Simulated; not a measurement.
# MgO: a trial structure relaxed, part 2 of 3

Where does MgO go from the start given, structure listed in a database for this formula (R-3m, No. 166)?

DFT r2SCAN, scalar-relativistic, plane waves, PAW.

**3. Coarse relaxation**

Edit input.yaml of step 2 so:

```diff
@@ -35 +35,6 @@
   eigenvalues: true
+relax:
+  adjacent_minimum: "off"
+  f_tol: 0.04
+  max_steps: 70
+  cell: { stress_tol: 0.4 }
```

Started as:

```console
$ dft run input.yaml --threads 1 --pin off --max-ram 3072MiB --backend cpu --events-out ev --progress --plain --runs-dir out
```

Standard output:

```text
Warning: RAYON_NUM_THREADS=1 ignored (pool sized by the plan → 1); use --threads N
basis.fft_grid_basis auto: the FFT boxes are laid along the combinations [[1, 0, -1], [0, 1, -1], [0, 0, 1]] of the cell's own vectors, 2.995, 2.995 and 20.057 Å long. The dense box has 24×24×150 points. Along the cell's own vectors, as sized, it would have 150×150×150, 39.06 times as many. Of the 12 symmetry operations that the crystal satisfies within crystal.symmetry.tolerance (time reversal apart; of a slab, those that keep its plane) the dense box along the cell's own vectors carries 12, and the one as laid loses 8 of those. basis.fft_grid_basis: typed keeps the cell's own vectors: state it where this run's energies or levels are differenced outside the engine with another run's, or held beside a run that keeps those vectors.
Engine: dft, x86_64-unknown-linux-gnu
Pseudopotentials: kind: paw
Pseudopotential: Mg, paw, valence charge 10, recommended cutoff 500 eV (meta_gga), Mg.paw
Pseudopotential: O, paw, valence charge 6, recommended cutoff 500 eV (meta_gga), O.paw
Functional definition: r2SCAN
  parameter k0 = 0.174
  parameter k1 = 0.065
  parameter a1 = 4.9479
  exchange = r2scan_x(k0 = k0, k1 = k1, a1 = a1)
  correlation = r2scan_c
Crystal: 16 atoms, lattice volume = 155.218 Å³
Basis set: ecut = 500 eV, 3991 PW (Γ), FFT grids on a1−a3, a2−a3, a3, exchange–correlation on 96×96×600 points (64 copies of the dense FFT grid, shifted against one another)
Bands: 80, of which v1, the nominal top of the filled ones, is band 64 counted from 1 (63 counted from 0)
Symmetry: 12 space group operations
Space group: R-3m (ITA 166), of the structure as read, at distance tolerance 5.4e-5 Å
k-points: 32 of 216
Non-local potential: Mg, projectors of the file, l = 0: 3, l = 1: 2, l = 2: 1
Non-local potential: O, projectors of the file, l = 0: 2, l = 1: 2, l = 2: 1
PAW form: soft (Blöchl's): semilocal exchange-correlation on the pseudo side does not see the compensation charge
PAW frozen core: Mg, regenerated for the run's functional (the file was generated under x = pbe(κ = 0.804, μ = 0.2195149727645171), c = pbe(β = 0.06672455060314922))
PAW frozen core: O, regenerated for the run's functional (the file was generated under x = pbe(κ = 0.804, μ = 0.2195149727645171), c = pbe(β = 0.06672455060314922))
PAW one-centre angular grid: Mg, 302 points (default); XC on 224 Gauss nodes
PAW one-centre angular grid: O, 302 points (default); XC on 160 Gauss nodes
Initial density: superposition of atomic densities (neutral atoms: chi_scale 0, normalization atom), corrected by the library's trained network
Initial wavefunctions: pseudopotential atomic-orbital guess
Functional: x = r2scan, c = r2scan; τ floored in thin density (d = 2e-4 eV/Å³)
SCF iter   1: F=-19985.470982 eV  HF=-19984.886918 eV  |F-HF|=5.84e-1  |Δ(HF+E_count)|=         —  Δρ=9.99e-3  dr2=1.04e-1  dr2_τ=5.27e-1  ethr=1.77e-3  ⟨swp⟩=6.4  Hψ=10209  notcnv=0  defer=60
preconditioner: auto → Resta (q_TF=auto, 2.642 Å⁻¹)  ε∞=3.0  [insulator: Δε(μ)=4.705 eV  Ē_g=16.764 eV  σ=0.100 eV  W_gap=1.00  n_scr=58 (ndim 8)  ℏωp=23.8 eV  f_vac=0.000  D(μ)=0.00/eV (n_scr^D=0)  ε∞_Penn≈3.0]
SCF iter   2: F=-19985.520000 eV  HF=-19985.529256 eV  |F-HF|=9.26e-3  |Δ(HF+E_count)|=   6.42e-1  Δρ=5.41e-3  dr2=3.29e-2  dr2_τ=1.56e-3  ethr=8.15e-5  ⟨swp⟩=2.0  Hψ=5056  notcnv=0  defer=320
SCF iter   3: F=-19985.526122 eV  HF=-19985.526848 eV  |F-HF|=7.26e-4  |Δ(HF+E_count)|=   2.41e-3  Δρ=1.84e-3  dr2=2.04e-3  dr2_τ=3.68e-4  ethr=2.57e-5  ⟨swp⟩=2.0  Hψ=3192  notcnv=0  defer=320
SCF iter   4: F=-19985.526367 eV  HF=-19985.526841 eV  |F-HF|=4.74e-4  |Δ(HF+E_count)|=   7.16e-6  Δρ=6.34e-4  dr2=6.98e-4  dr2_τ=9.37e-5  ethr=1.60e-6  ⟨swp⟩=2.0  Hψ=3392  notcnv=0  defer=320
SCF iter   5: F=-19985.526691 eV  HF=-19985.526688 eV  |F-HF|=3.68e-6  |Δ(HF+E_count)|=   1.54e-4  Δρ=1.19e-4  dr2=1.51e-5  dr2_τ=1.72e-6  ethr=5.45e-7  ⟨swp⟩=2.0  Hψ=3318  notcnv=0  defer=320
SCF iter   6: F=-19985.526570 eV  HF=-19985.526571 eV  |F-HF|=7.88e-7  |Δ(HF+E_count)|=   1.16e-4  Δρ=3.30e-5  dr2=1.27e-6  dr2_τ=1.72e-7  ethr=1.18e-8  ⟨swp⟩=2.6  Hψ=4136  notcnv=0  defer=320
SCF iter   7: F=-19985.526571 eV  HF=-19985.526571 eV  |F-HF|=4.98e-8  |Δ(HF+E_count)|=   1.77e-7  Δρ=1.19e-5  dr2=1.73e-7  dr2_τ=1.57e-8  ethr=9.92e-10  ⟨swp⟩=2.0  Hψ=3202  notcnv=0  defer=320
SCF iter   8: F=-19985.526571 eV  HF=-19985.526571 eV  |F-HF|=3.46e-9  |Δ(HF+E_count)|=   9.19e-9  Δρ=2.89e-6  dr2=1.22e-8  dr2_τ=7.68e-10  ethr=7.81e-11  ⟨swp⟩=11.4  Hψ=12054  notcnv=0
SCF 1 converged in 8 iterations: F = -19985.526571 eV  dr2 = 1.22e-8
relax step   1: F+E_penalty+E_count = -19985.52657099 eV  Δ(F+E_penalty+E_count) = +0.000e0 eV  max|allowed force component| = 2.328e-2 eV/Å  Δτ_max = 0.0000 Å  P = -5.317 GPa  Ω = 155.218 Å³  (8 SCF iters, dr2 threshold 1.00e-7 eV, accepted)
Crystal: 16 atoms, lattice volume = 152.697 Å³
Basis set: ecut = 500 eV, 3949 PW (Γ), FFT grids on a1−a3, a2−a3, a3, exchange–correlation on 96×96×600 points (64 copies of the dense FFT grid, shifted against one another)
Initial density: handed on by an earlier stage of this run
Initial wavefunctions: those handed on with the density
iter 1 solved again at ethr=1.91e-6 eV; its pass at ethr=3.10e-3 eV (dr2=2.45e-3 eV) is discarded
SCF iter   1: F=-19985.591694 eV  HF=-19985.584336 eV  |F-HF|=7.36e-3  |Δ(HF+E_count)|=         —  Δρ=1.45e-3  dr2=2.57e-3  dr2_τ=1.33e-2  ethr=1.91e-6  ⟨swp⟩=1.2  Hψ=10292  notcnv=0
preconditioner: auto → Resta (q_TF=auto, 2.649 Å⁻¹)  ε∞=3.0  [insulator: Δε(μ)=4.844 eV  Ē_g=16.853 eV  σ=0.100 eV  W_gap=1.00  n_scr=52 (ndim 8)  ℏωp=24.0 eV  f_vac=0.000  D(μ)=0.00/eV (n_scr^D=0)  ε∞_Penn≈3.0]
SCF iter   2: F=-19985.592846 eV  HF=-19985.592722 eV  |F-HF|=1.24e-4  |Δ(HF+E_count)|=   8.39e-3  Δρ=5.77e-4  dr2=4.41e-4  dr2_τ=5.31e-5  ethr=1.91e-6  ⟨swp⟩=3.0  Hψ=4736  notcnv=0
SCF iter   3: F=-19985.592808 eV  HF=-19985.592780 eV  |F-HF|=2.81e-5  |Δ(HF+E_count)|=   5.75e-5  Δρ=2.19e-4  dr2=4.67e-5  dr2_τ=4.14e-6  ethr=3.45e-7  ⟨swp⟩=3.0  Hψ=4551  notcnv=0
SCF iter   4: F=-19985.592810 eV  HF=-19985.592811 eV  |F-HF|=9.49e-7  |Δ(HF+E_count)|=   3.10e-5  Δρ=4.98e-5  dr2=3.89e-6  dr2_τ=2.14e-7  ethr=3.65e-8  ⟨swp⟩=2.2  Hψ=2998  notcnv=0
SCF iter   5: F=-19985.592811 eV  HF=-19985.592811 eV  |F-HF|=2.20e-7  |Δ(HF+E_count)|=   3.83e-7  Δρ=1.88e-5  dr2=3.59e-7  dr2_τ=5.47e-8  ethr=1.25e-9  ⟨swp⟩=6.4  Hψ=10363  notcnv=0
SCF 2 converged in 5 iterations: F = -19985.592811 eV  dr2 = 3.59e-7
relax step   2: F+E_penalty+E_count = -19985.59281091 eV  Δ(F+E_penalty+E_count) = -6.624e-2 eV  max|allowed force component| = 2.940e-2 eV/Å  Δτ_max = 0.0009 Å  P = -2.909 GPa  Ω = 152.697 Å³  energy of the carried Pulay correction = +1.153e-3 eV  (5 SCF iters, dr2 threshold 1.60e-6 eV, accepted)
Crystal: 16 atoms, lattice volume = 149.716 Å³
Basis set: ecut = 500 eV, 3871 PW (Γ), FFT grids on a1−a3, a2−a3, a3, exchange–correlation on 96×96×600 points (64 copies of the dense FFT grid, shifted against one another)
iter 1 solved again at ethr=3.18e-6 eV; its pass at ethr=3.10e-3 eV (dr2=4.07e-3 eV) is discarded
SCF iter   1: F=-19985.617704 eV  HF=-19985.607593 eV  |F-HF|=1.01e-2  |Δ(HF+E_count)|=         —  Δρ=1.88e-3  dr2=4.03e-3  dr2_τ=2.27e-2  ethr=3.18e-6  ⟨swp⟩=1.8  Hψ=10628  notcnv=0
preconditioner: auto → Resta (q_TF=auto, 2.658 Å⁻¹)  ε∞=3.0  [insulator: Δε(μ)=5.027 eV  Ē_g=17.060 eV  σ=0.100 eV  W_gap=1.00  n_scr=52 (ndim 8)  ℏωp=24.3 eV  f_vac=0.000  D(μ)=0.00/eV (n_scr^D=0)  ε∞_Penn≈3.0]
SCF iter   2: F=-19985.619462 eV  HF=-19985.619268 eV  |F-HF|=1.95e-4  |Δ(HF+E_count)|=   1.17e-2  Δρ=7.59e-4  dr2=6.90e-4  dr2_τ=8.60e-5  ethr=3.15e-6  ⟨swp⟩=2.0  Hψ=3856  notcnv=0
SCF iter   3: F=-19985.619475 eV  HF=-19985.619429 eV  |F-HF|=4.54e-5  |Δ(HF+E_count)|=   1.62e-4  Δρ=2.78e-4  dr2=6.87e-5  dr2_τ=6.94e-6  ethr=5.39e-7  ⟨swp⟩=3.0  Hψ=4608  notcnv=0
SCF iter   4: F=-19985.619478 eV  HF=-19985.619479 eV  |F-HF|=1.24e-6  |Δ(HF+E_count)|=   4.96e-5  Δρ=6.07e-5  dr2=5.62e-6  dr2_τ=3.55e-7  ethr=5.37e-8  ⟨swp⟩=2.3  Hψ=3372  notcnv=0
SCF iter   5: F=-19985.619479 eV  HF=-19985.619479 eV  |F-HF|=2.20e-7  |Δ(HF+E_count)|=   5.60e-7  Δρ=2.22e-5  dr2=4.69e-7  dr2_τ=8.19e-8  ethr=1.25e-9  ⟨swp⟩=7.3  Hψ=10793  notcnv=0
SCF 3 converged in 5 iterations: F = -19985.619479 eV  dr2 = 4.69e-7
relax step   3: F+E_penalty+E_count = -19985.61947919 eV  Δ(F+E_penalty+E_count) = -2.667e-2 eV  max|allowed force component| = 2.929e-2 eV/Å  Δτ_max = 0.0051 Å  P = +0.196 GPa  Ω = 149.716 Å³  energy of the carried Pulay correction = +2.545e-3 eV  (5 SCF iters, dr2 threshold 1.60e-6 eV, accepted)
Crystal: 16 atoms, lattice volume = 149.900 Å³
Basis set: ecut = 500 eV, 3895 PW (Γ), FFT grids on a1−a3, a2−a3, a3, exchange–correlation on 96×96×600 points (64 copies of the dense FFT grid, shifted against one another)
iter 1 solved again at ethr=5.45e-8 eV; its pass at ethr=3.10e-3 eV (dr2=6.97e-5 eV) is discarded
SCF iter   1: F=-19985.620002 eV  HF=-19985.619937 eV  |F-HF|=6.51e-5  |Δ(HF+E_count)|=         —  Δρ=3.28e-4  dr2=6.76e-5  dr2_τ=8.70e-4  ethr=5.45e-8  ⟨swp⟩=2.6  Hψ=9750  notcnv=0
preconditioner: auto → Resta (q_TF=auto, 2.657 Å⁻¹)  ε∞=3.0  [insulator: Δε(μ)=4.997 eV  Ē_g=17.028 eV  σ=0.100 eV  W_gap=1.00  n_scr=52 (ndim 8)  ℏωp=24.3 eV  f_vac=0.000  D(μ)=0.00/eV (n_scr^D=0)  ε∞_Penn≈3.0]
SCF iter   2: F=-19985.620016 eV  HF=-19985.620008 eV  |F-HF|=8.67e-6  |Δ(HF+E_count)|=   7.05e-5  Δρ=1.77e-4  dr2=1.94e-5  dr2_τ=2.33e-6  ethr=5.28e-8  ⟨swp⟩=2.0  Hψ=3781  notcnv=0
SCF iter   3: F=-19985.620019 eV  HF=-19985.620018 eV  |F-HF|=7.99e-7  |Δ(HF+E_count)|=   1.01e-5  Δρ=3.04e-5  dr2=7.50e-7  dr2_τ=2.31e-7  ethr=1.52e-8  ⟨swp⟩=2.9  Hψ=5260  notcnv=0
SCF iter   4: F=-19985.620019 eV  HF=-19985.620019 eV  |F-HF|=4.30e-8  |Δ(HF+E_count)|=   9.09e-7  Δρ=1.07e-5  dr2=8.95e-8  dr2_τ=7.61e-9  ethr=3.66e-10  ⟨swp⟩=6.4  Hψ=10222  notcnv=0
SCF 4 converged in 4 iterations: F = -19985.620019 eV  dr2 = 8.95e-8
relax step   4: F+E_penalty+E_count = -19985.62001871 eV  Δ(F+E_penalty+E_count) = -5.395e-4 eV  max|allowed force component| = 1.846e-3 eV/Å  Δτ_max = 0.0023 Å  P = +0.002 GPa  Ω = 149.900 Å³  energy of the carried Pulay correction = +2.456e-3 eV  (4 SCF iters, dr2 threshold 4.68e-7 eV, accepted)
Initial wavefunctions: pseudopotential atomic-orbital guess (no wavefunctions were taken with the density)
iter 1 solved again at ethr=1.89e-8 eV; its pass at ethr=3.10e-3 eV (dr2=2.42e-5 eV) is discarded
SCF iter   1: F=-19985.617401 eV  HF=-19985.617397 eV  |F-HF|=3.45e-6  |Δ(HF+E_count)|=         —  Δρ=8.84e-5  dr2=1.15e-6  dr2_τ=4.86e-6  ethr=1.89e-8  ⟨swp⟩=3.8  Hψ=17424  notcnv=0
preconditioner: auto → Resta (q_TF=auto, 2.657 Å⁻¹)  ε∞=3.0  [insulator: Δε(μ)=4.998 eV  Ē_g=17.029 eV  σ=0.100 eV  W_gap=1.00  n_scr=52 (ndim 8)  ℏωp=24.3 eV  f_vac=0.000  D(μ)=0.00/eV (n_scr^D=0)  ε∞_Penn≈3.0]
SCF iter   2: F=-19985.617278 eV  HF=-19985.617277 eV  |F-HF|=7.91e-7  |Δ(HF+E_count)|=   1.20e-4  Δρ=4.61e-5  dr2=3.38e-7  dr2_τ=3.73e-7  ethr=9.02e-10  ⟨swp⟩=2.0  Hψ=3625  notcnv=0
SCF iter   3: F=-19985.617278 eV  HF=-19985.617278 eV  |F-HF|=1.56e-10  |Δ(HF+E_count)|=   8.23e-7  Δρ=8.49e-6  dr2=3.21e-8  dr2_τ=1.40e-8  ethr=2.64e-10  ⟨swp⟩=2.0  Hψ=3576  notcnv=0
SCF iter   4: F=-19985.617278 eV  HF=-19985.617278 eV  |F-HF|=7.24e-10  |Δ(HF+E_count)|=   1.37e-8  Δρ=8.78e-7  dr2=7.18e-10  dr2_τ=8.26e-11  ethr=8.00e-12  ⟨swp⟩=7.8  Hψ=9889  notcnv=0
SCF 5 converged in 4 iterations: F = -19985.617278 eV  dr2 = 7.18e-10
relax step   5: F+E_penalty+E_count = -19985.61727822 eV  Δ(F+E_penalty+E_count) = +2.740e-3 eV  max|allowed force component| = 1.755e-3 eV/Å  Δτ_max = 0.0000 Å  P = +0.021 GPa  Ω = 149.900 Å³  stress off target by 2.46e-2 GPa  SCF on the basis re-selected at this cell (its energy is not comparable with the rows above)  (4 SCF iters)
basis re-selected at this cell: Δ(F+E_penalty+E_count) = +2.740e-3 eV, ΔP = +0.019 GPa vs the last step (what re-selecting the basis moved, of the pressure what is left beyond the Pulay correction that the steps carried, after the strain that the cell walked since its last selection, with what the two solves' SCF thresholds leave and, on support functions, any second-order correction that the steps lacked; it is no measure of the basis error at this ecutwfc). This SCF's stress stands 2.46e-2 GPa from its target on what of the cell is left free (relax.cell.stress_tol is 4.00e-1 GPa) and its largest allowed force component is 1.75e-3 eV/Å (relax.f_tol is 4.00e-2 eV/Å): within both
SCF converged after 4 iterations
Free energy (F): -19985.617278 eV
Harris-Foulkes:  -19985.617278 eV  (|F-HF|=7.24e-10)
Internal energy: -19985.617278 eV  (E = F + TS)
E sigma→0 (E₀):  -19985.617278 eV
Fermi energy:    10.321223 eV
--- Per-component energies (eV) ---
  E_band       = -2499.954462
  E_kinetic    = 2053.245370
  E_local      = -12914.783799  (includes V_loc(G=0)·N_el)
  E_nonlocal   = 1140.432375
  E_hartree    = 4486.345495
  E_xc         = -825.910428
  E_vxc        = -1192.068565  (∫ρ·V_xc dr)
  E_paw        = -3648.027998  (= ΣΔE_a)
  E_vpaw       = -636.616282  (= ΣTr[D̂ρ^β])
  E_aug_tail   = 0.008220  (compensation charges beyond the density's cutoff)
  E_vtau       = 77.137996  (kinetic-family band-sum trace: ∫τ·v_τ [+ j·A + Jᵃ·Aᵃ] dr)
  E_ewald      = -10276.461320
  E_core_change = -0.465193  (= ΣΔE_core)
  E_smearing   = -0.000000  (= −TS)
  E_closure    = -0.000000  (closes the sum)
  Σ components = -19985.617278   (vs F -19985.617278, Δ=0.00e0)
--- Forces (eV/Å), atoms counted from 1 ---
  atom   1  Mg    -0.00000000     0.00000000     0.00113866
  atom   2  Mg     0.00000000    -0.00000000    -0.00113866
  atom   3  Mg     0.00000000    -0.00000000     0.00129798
  atom   4  Mg    -0.00000000     0.00000000    -0.00129798
  atom   5  Mg     0.00000000    -0.00000000    -0.00143261
  atom   6  Mg    -0.00000000     0.00000000     0.00143261
  atom   7  Mg     0.00000000     0.00000000     0.00000000
  atom   8  Mg     0.00000000     0.00000000     0.00000000
  atom   9  O     -0.00000000     0.00000000    -0.00064940
  atom  10  O      0.00000000    -0.00000000     0.00064940
  atom  11  O      0.00000000    -0.00000000    -0.00175470
  atom  12  O      0.00000000     0.00000000     0.00175470
  atom  13  O      0.00000000    -0.00000000     0.00090414
  atom  14  O     -0.00000000     0.00000000    -0.00090414
  atom  15  O      0.00000000    -0.00000000     0.00135824
  atom  16  O     -0.00000000     0.00000000    -0.00135824
  max |Σ_I F_I| component: 2.31e-18 eV/Å
--- Stress (GPa, compression-positive) ---
        0.024566       0.000000       0.000000
        0.000000       0.024566       0.000000
        0.000000       0.000000       0.015273
  P = ⅓ Tr σ = 0.0215 GPa (0.215 kbar)
--- Band table (eV; the first three rows and the last of 32) ---
  k-point 0: bands = ["-67.7938", "-67.7938", "-67.0995", "-67.0802", "-67.0802", "-67.0633", "-67.0604", "-67.0574", "-32.8950", "-32.8950", "-32.8950", "-32.8950", "-32.8798", "-32.8789", "-32.2297", "-32.2256", "-32.2204", "-32.1985", "-32.1858", "-32.1858", "-32.1717", "-32.1669", "-32.1669", "-32.1669", "-32.1669", "-32.1503", "-32.1503", "-32.1497", "-32.1475", "-32.1475", "-32.1446", "-32.1446", "-10.4843", "-10.3157", "-10.3113", "-9.8910", "-9.8767", "-9.4065", "-9.3993", "-9.1777", "2.9882", "3.5755", "3.6122", "4.9795", "5.1789", "6.8587", "6.8589", "7.1360", "7.1360", "7.2284", "7.2284", "7.2300", "7.2300", "7.4529", "7.4529", "7.4636", "7.4636", "7.6991", "7.6991", "7.7034", "7.7034", "7.8106", "7.8106", "7.8222", "12.8202", "13.6382", "14.1477", "15.3208", "15.8100", "16.5770", "16.6289", "16.9466", "20.1328", "20.3207", "21.4655", "21.5459", "22.0224", "22.9357", "22.9762", "24.1326"]
  k-point 1: bands = ["-67.7924", "-67.7924", "-67.0981", "-67.0787", "-67.0787", "-67.0615", "-67.0590", "-67.0563", "-32.9108", "-32.9107", "-32.8986", "-32.8986", "-32.8763", "-32.8756", "-32.2224", "-32.2217", "-32.2156", "-32.2026", "-32.1981", "-32.1895", "-32.1861", "-32.1836", "-32.1741", "-32.1709", "-32.1709", "-32.1649", "-32.1626", "-32.1567", "-32.1553", "-32.1510", "-32.1489", "-32.1467", "-10.2318", "-10.0905", "-10.0566", "-9.7175", "-9.6659", "-9.2902", "-9.2502", "-9.0783", "3.3469", "3.8164", "3.9001", "4.8281", "5.1441", "5.8457", "5.9274", "6.2925", "6.3598", "6.4392", "6.5665", "6.7082", "6.9154", "6.9514", "7.0055", "7.0826", "7.2113", "7.2758", "7.3290", "7.3482", "7.4662", "7.5530", "7.6202", "7.7860", "14.0866", "14.6091", "15.2779", "16.2076", "16.8310", "17.5772", "17.7549", "18.0948", "19.3995", "19.7419", "20.7329", "21.1214", "21.2705", "21.9132", "22.7352", "22.9592"]
  k-point 2: bands = ["-67.7896", "-67.7896", "-67.0951", "-67.0757", "-67.0757", "-67.0577", "-67.0562", "-67.0543", "-32.9421", "-32.9419", "-32.9058", "-32.9058", "-32.8693", "-32.8691", "-32.2362", "-32.2225", "-32.2213", "-32.2151", "-32.2114", "-32.2091", "-32.2040", "-32.1979", "-32.1970", "-32.1876", "-32.1790", "-32.1789", "-32.1749", "-32.1645", "-32.1637", "-32.1579", "-32.1521", "-32.1519", "-9.6688", "-9.5605", "-9.5025", "-9.3154", "-9.2302", "-9.0271", "-8.9861", "-8.8888", "3.8422", "3.9269", "4.0364", "4.0535", "4.1764", "4.4312", "4.5711", "4.5874", "4.9168", "5.2596", "5.6832", "6.1534", "6.5938", "6.6103", "6.6378", "6.7666", "6.8209", "6.9457", "7.0177", "7.0780", "7.1794", "7.2190", "7.2638", "7.5748", "15.1760", "15.5680", "16.8139", "17.4617", "18.0187", "18.2234", "18.6951", "18.8465", "19.0467", "19.4122", "19.4995", "20.2918", "21.0153", "21.2400", "21.2894", "21.4774"]
  k-point 31: bands = ["-67.7938", "-67.7938", "-67.0995", "-67.0802", "-67.0802", "-67.0633", "-67.0604", "-67.0574", "-32.8950", "-32.8950", "-32.8950", "-32.8950", "-32.8798", "-32.8789", "-32.2296", "-32.2257", "-32.2203", "-32.1985", "-32.1858", "-32.1858", "-32.1717", "-32.1669", "-32.1669", "-32.1669", "-32.1669", "-32.1503", "-32.1503", "-32.1497", "-32.1475", "-32.1475", "-32.1446", "-32.1446", "-10.4560", "-10.4223", "-10.1253", "-10.1188", "-9.6417", "-9.6195", "-9.2630", "-9.2159", "3.0682", "3.2405", "4.1663", "4.3330", "5.9247", "6.0472", "7.1526", "7.1526", "7.1685", "7.1685", "7.3324", "7.3324", "7.3327", "7.3327", "7.5118", "7.5804", "7.5818", "7.5818", "7.5946", "7.5946", "7.7677", "7.7677", "7.7937", "7.7937", "12.8845", "13.4458", "14.4052", "15.0520", "16.1307", "16.2908", "16.7254", "16.9566", "20.1538", "20.3007", "21.4782", "21.5606", "21.9615", "22.8101", "23.2136", "24.0400"]
--- Relaxed structure (4 steps of the walk, 4 accepted, 1 SCFs on fresh bases) ---
  F+E_penalty+E_count = -19985.61727822 eV   max|allowed force component| = 1.755e-3 eV/Å   (the final SCF, on the basis selected at the relaxed cell)
  cell:  # Å, volume = 149.8999 Å³
    - [1.4803302893173296, 0.8546690910269146, 19.74664700484382]
    - [-1.4803302893173296, 0.8546690910269146, 19.74664700484382]
    - [8.181708778512354e-34, -1.7093381820538291, 19.74664700484382]
  atoms:
    - { symbol: Mg, position: [0.37563583094081143, 0.37563583094081143, 0.37563583094081143] }
    - { symbol: Mg, position: [0.6243641690591885, 0.6243641690591885, 0.6243641690591885] }
    - { symbol: Mg, position: [0.7923025595125859, 0.7923025595125859, 0.7923025595125859] }
    - { symbol: Mg, position: [0.20769744048741406, 0.20769744048741406, 0.20769744048741406] }
    - { symbol: Mg, position: [0.9153904453116094, 0.9153904453116094, 0.9153904453116094] }
    - { symbol: Mg, position: [0.08460955468839067, 0.08460955468839067, 0.08460955468839067] }
    - { symbol: Mg, position: [0.49999999999999994, 0.49999999999999994, 0.49999999999999994] }
    - { symbol: Mg, position: [1.130382521739945e-22, 1.130382521740347e-22, 1.130382521739582e-22] }
    - { symbol: O, position: [0.14615202572896516, 0.14615202572896516, 0.14615202572896516] }
    - { symbol: O, position: [0.853847974271035, 0.853847974271035, 0.853847974271035] }
    - { symbol: O, position: [0.43845775304928347, 0.43845775304928347, 0.43845775304928347] }
    - { symbol: O, position: [0.5615422469507163, 0.5615422469507163, 0.5615422469507163] }
    - { symbol: O, position: [0.31287682270077205, 0.31287682270077205, 0.31287682270077205] }
    - { symbol: O, position: [0.687123177299228, 0.687123177299228, 0.687123177299228] }
    - { symbol: O, position: [0.2691801644994658, 0.2691801644994658, 0.2691801644994658] }
    - { symbol: O, position: [0.7308198355005342, 0.7308198355005342, 0.7308198355005342] }
```

It took 87 s on 1 thread of Intel Xeon 6975P-C (Granite Rapids), shared host; peak memory 0.98 GiB.

Step by step:

| step | energy from step 1 (eV/cell) | largest force component (eV/Å) | pressure (GPa) | volume (Å³) |
| --- | --- | --- | --- | --- |
| 1 | 0.0000 | 0.0233 | -5.32 | 155.22 |
| 2 | -0.0662 | 0.0294 | -2.91 | 152.70 |
| 3 | -0.0929 | 0.0293 | 0.20 | 149.72 |
| 4 | -0.0934 | 0.0018 | 0.00 | 149.90 |
| 5 | -0.0907 | 0.0018 | 0.02 | 149.90 |

Step 1 is the start. Step 5 repeats the geometry before it on a plane-wave basis chosen anew for that cell, so its energy need not be comparable with the rows above.

|  | before | after | change |
| --- | --- | --- | --- |
| a (Å) | 20.057 | 19.820 | -1.2 % |
| b (Å) | 20.057 | 19.820 | -1.2 % |
| c (Å) | 20.057 | 19.820 | -1.2 % |
| volume (Å³/atom) | 9.70 | 9.37 | -3.4 % |
| shortest distance (Å) | 2.120 | 2.095 | -1.2 % |
| space group (0.01 Å) | R-3m | R-3m | same |

Forces and stress were held to the start's 12 operations: a distortion of lower symmetry was not tested.

(Continued in part 3 of 3.)
